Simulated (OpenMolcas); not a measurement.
# Pt²⁺ among point charges: CASSCF and CASPT2 levels and susceptibility, part 2 of 2

Aim: the splitting of the states of Pt²⁺ in the field of 6 point charges, its lowest levels with spin-orbit coupling and its magnetic susceptibility.

OpenMolcas 26.06; ANO-RCC-VDZP, DKH2, active space 8 electrons in 5 orbitals (5d), orbitals: per spin and parity. Surroundings: 6 point charges of -1 e arranged as a tetragonal octahedron (D4h), 1.99 Å from the ion, with the axial distance 2.129 Å. The steps go on from the part before.

## 6. CASPT2: IPEA 0.25, imaginary shift 0.1 (closed shells correlated: 5s 5p)

a.inp reads:

```
>>> COPY JOB001 $Project.JobIph
&CASPT2
Multistate=10 1 2 3 4 5 6 7 8 9 10
NoMult
Frozen=14 16
IPEA=0.25
Imaginary=0.1
MaxIter=60
WThr=0.0 0.3 0.05
PrWF=0.5
NoMix
>>> COPY JOB002 $Project.JobIph
&CASPT2
Multistate=15 1 2 3 4 5 6 7 8 9 10 11 12 13 14 15
NoMult
Frozen=14 16
IPEA=0.25
Imaginary=0.1
MaxIter=60
WThr=0.0 0.3 0.05
PrWF=0.5
NoMix
```

The program printed:

```text
Orbital specifications:
      -----------------------

      Symmetry species                           1   2
                                                ag  au
      Frozen orbitals                           14  16
      Inactive orbitals                          1   3
      Active orbitals                            5   0
      Secondary orbitals                         7  13
      Deleted orbitals                           0   0
      Number of basis functions                 27  32
Type of calculation                        SS-CASPT2
      Fock operator                              state-specific
      IPEA shift                                 0.25
      Real shift                                 0.00
      Imaginary shift                            0.10
      The input orbitals will be transformed to quasi-canonical
Reference energy:      -18398.1878765048
      E2 (Non-variational):      -0.2964650117
      Shift correction:          -0.0001830942
      E2 (Variational):          -0.2966481059
      Total energy:          -18398.4845246107
      Residual norm:              0.0000001207
      Reference weight:           0.93617
      Contributions to the CASPT2 correlation energy
      Active & Virtual Only:         -0.1547962176
      One Inactive Excited:          -0.1056668669
      Two Inactive Excited:          -0.0360019272
Reference energy:      -18398.1603795604
      E2 (Non-variational):      -0.2956858601
      Shift correction:          -0.0001886437
      E2 (Variational):          -0.2958745039
      Total energy:          -18398.4562540642
      Residual norm:              0.0000004808
      Reference weight:           0.93598
      Contributions to the CASPT2 correlation energy
      Active & Virtual Only:         -0.1543576636
      One Inactive Excited:          -0.1053673502
      Two Inactive Excited:          -0.0359608463
::    CASPT2 Root  1     Total energy: -18398.48452461
::    CASPT2 Root  2     Total energy: -18398.45625406
::    CASPT2 Root  3     Total energy: -18398.45625405
::    CASPT2 Root  4     Total energy: -18398.45000171
::    CASPT2 Root  5     Total energy: -18398.43695298
::    CASPT2 Root  6     Total energy: -18398.43183378
::    CASPT2 Root  7     Total energy: -18398.43183377
::    CASPT2 Root  8     Total energy: -18398.39651929
::    CASPT2 Root  9     Total energy: -18398.39414286
::    CASPT2 Root 10     Total energy: -18398.39414287
Orbital specifications:
      -----------------------

      Symmetry species                           1   2
                                                ag  au
      Frozen orbitals                           14  16
      Inactive orbitals                          1   3
      Active orbitals                            5   0
      Secondary orbitals                         7  13
      Deleted orbitals                           0   0
      Number of basis functions                 27  32
Type of calculation                        SS-CASPT2
      Fock operator                              state-specific
      IPEA shift                                 0.25
      Real shift                                 0.00
      Imaginary shift                            0.10
      The input orbitals will be transformed to quasi-canonical
Reference energy:      -18398.1298569497
      E2 (Non-variational):      -0.3051803092
      Shift correction:          -0.0003134947
      E2 (Variational):          -0.3054938039
      Total energy:          -18398.4353507536
      Residual norm:              0.0000007742
      Reference weight:           0.93018
      Contributions to the CASPT2 correlation energy
      Active & Virtual Only:         -0.1608792506
      One Inactive Excited:          -0.1053761989
      Two Inactive Excited:          -0.0389248596
Reference energy:      -18398.1275159326
      E2 (Non-variational):      -0.3046296371
      Shift correction:          -0.0003141123
      E2 (Variational):          -0.3049437494
      Total energy:          -18398.4324596820
      Residual norm:              0.0000007208
      Reference weight:           0.93060
      Contributions to the CASPT2 correlation energy
      Active & Virtual Only:         -0.1611123508
      One Inactive Excited:          -0.1047254673
      Two Inactive Excited:          -0.0387918191
::    CASPT2 Root  1     Total energy: -18398.43535075
::    CASPT2 Root  2     Total energy: -18398.43245968
::    CASPT2 Root  3     Total energy: -18398.40719203
::    CASPT2 Root  4     Total energy: -18398.40719202
::    CASPT2 Root  5     Total energy: -18398.40594456
::    CASPT2 Root  6     Total energy: -18398.39082575
::    CASPT2 Root  7     Total energy: -18398.39337843
::    CASPT2 Root  8     Total energy: -18398.37786871
::    CASPT2 Root  9     Total energy: -18398.37786870
::    CASPT2 Root 10     Total energy: -18398.36536609
::    CASPT2 Root 11     Total energy: -18398.36207627
::    CASPT2 Root 12     Total energy: -18398.36207621
::    CASPT2 Root 13     Total energy: -18398.35882293
::    CASPT2 Root 14     Total energy: -18398.35723114
::    CASPT2 Root 15     Total energy: -18398.27419618
```

This run took 2.1 s in all on 1 thread of Arm Neoverse V1, shared host.

SS-CASPT2: lowest energy less the reference's lowest, -0.2966 hartree; reference weights 0.929 to 0.937.

States without spin-orbit coupling:

```
state  degeneracy  E (cm-1)  free-ion L (%)
  3B1           1         0         F (100)
   3E           2      6205          F (99)
  3B2           1      7577         F (100)
  3A2           1     10441          F (86)
  1B1           1     10792          D (77)
  1A1           1     11427          D (70)
   3E           2     11564          F (96)
   1E           2     16973          D (82)
  1B2           1     17246          D (87)
  3A2           1     19315          P (86)
   3E           2     19837          P (96)
  1A1           1     20004          G (89)
  1A2           1     20565         G (100)
   1E           2     23408          G (95)
  1A1           1     26152          G (79)
   1E           2     26874          G (88)
  1B1           1     27588          G (77)
  1B2           1     27938          G (87)
  1A1           1     46162          S (96)
```

With spin-orbit coupling:

```csv
E (cm-1),Degeneracy,Label,2S+1,g
0,1,B2,3,
43,2,E,3,0.00 0.00 6.01
4130,1,A1,3,
5000,1,B1,3,
5260,1,A2,3,
6380,2,E,3,0.00 0.00 0.71
7680,1,A1,3,
9940,1,B1,3,
9990,1,A1,3,
11130,2,E,3,0.00 0.00 0.08
11740,1,B2,3,
13940,1,B1,3,
15670,2,E,3,0.00 0.00 3.61
16430,1,B2,3,
16730,2,E,3,0.00 0.00 1.89
16740,1,A2,3,
20400,1,B2,3,
20580,2,E,3,0.00 0.00 2.02
23180,1,A1,3,
24500,1,A1,3,
24630,1,B1,3,
25300,1,A1,3,
26220,1,A2,1,
26310,1,B1,3,
```

Powder χT (cm³ K/mol): 0.16 at 2 K, 0.39 at 5 K, 0.79 at 10 K, 1.48 at 20 K, 2.21 at 50 K, 2.38 at 100 K, 2.42 at 150 K, 2.45 at 200 K, 2.47 at 250 K, 2.49 at 300 K.

## 7. The methods side by side

A. CASSCF
B. SS-CASPT2, IPEA 0.25, imaginary shift 0.1 (closed shells correlated: 5s 5p)

```
method  ground state  first state of that spin (cm-1)  first gap with spin-orbit (cm-1)  χT at 300 K
     A           3B1                          3E 6035                               4.8         2.52
     B           3B1                          3E 6205                              43.3         2.49
```

## 8. What came out

What follows sums up all 2 parts.

| quantity | value |
| --- | --- |
| method | SS-CASPT2, IPEA 0.25, imaginary shift 0.1 (closed shells correlated: 5s 5p) |
| spin-free ground state | 3B1, 1-fold in its orbital part |
| first state of the same spin within the active space | 3E at 6200 cm⁻¹ |
| lowest level | 1-fold B2 |
| next level | 43.3 cm⁻¹ |
| χT at 300 K | 2.49 cm³ K/mol |
| effective moment at 300 K | 4.46 μB |

Cost by method:

```
                                              method  time of its own steps  time with the reference
                                           A. CASSCF                  5.4 s                    5.4 s
B. SS-CASPT2, IPEA 0.25, imaginary shift 0.1, +5s 5p                  2.1 s                    7.5 s
```

Times are of one thread on a shared host.

In words: The spin-free ground state (3B1) comes to 100 % from free-ion F terms and keeps the highest spin of the shell. χT at 300 K is 2.49, against 1.00 cm³ K/mol for the spin alone, so orbital moment adds to it. The field of point charges can differ much from that of real complexes. Point charges carry no covalency, so the field is a model and not that of real ligands.
